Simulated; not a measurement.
# CuAs2 under changes of volume

One of the cells (16.819 Å³/atom); the others are scaled copies at fixed shape and fractional positions:

```
As Cu
1.0
    -3.08725    3.08725    2.64703
     3.08725   -3.08725    2.64703
     3.08725    3.08725   -2.64703
As Cu
4 2
Cartesian
  -0.9128 2.1745 2.6470
  0.9128 2.1745 0.0000
  2.1745 0.9128 2.6470
  4.0000 0.9128 0.0000
  0.0000 0.0000 1.3235
  0.0000 0.0000 3.9705
```

The cell comes from a database or a generator and needn't be the stable form of this composition.

* Program: an electronic-structure code
* Functional: PBE
* Potentials or basis: built-in PAW
* Cutoff: 420 eV (not typed: the program's choice for these potentials)
* k mesh: 7 × 7 × 7
* Occupations: fermi-dirac, width 0.05 eV
* Spin: no spin polarisation

```tsv
volume (Å³/atom)	energy over the lowest point (meV/atom)	pressure (GPa)	largest force (eV/Å)
15.810	24.15	7.6	0.088
16.147	11.08	5.0	0.110
16.483	?	?	?
16.819	0.00	0.5	0.150
17.156	0.95	-1.3	0.168
17.492	5.62	-3.0	0.186
17.829	13.62	-4.5	0.203
```

Task: What does the run at 16.483 Å³/atom give?

Result: Energy over the lowest point 3.21 meV/atom; pressure 2.6 GPa; largest force 0.130 eV/Å.

Worked out: A Birch-Murnaghan fit of order 3 (a polynomial in V^(-2/3)) to the other rows has its minimum at 16.91 Å³/atom with B0 = V·E''(V) = 97 GPa and B' = 4.6 at fixed shape and positions, which overstates the stiffness. It gives 3.22 meV/atom at 16.483 Å³/atom, against the run's 3.21, and -dE/dV = 2.6 GPa, against 2.6.

Energies are extrapolated to zero smearing.

Time and hardware: 7 timed runs behind this (PBE single point; inputs of 6 atoms) needed 8.3 to 11 s of wall time each (median 11 s), on 2 threads of Arm Neoverse V1. Launch command: `dft run input.yaml --threads 2 --pin off --max-ram 5120MiB --backend cpu --events-out ev --progress --plain --runs-dir out`. The hosts were shared with other jobs. The program was a development build.
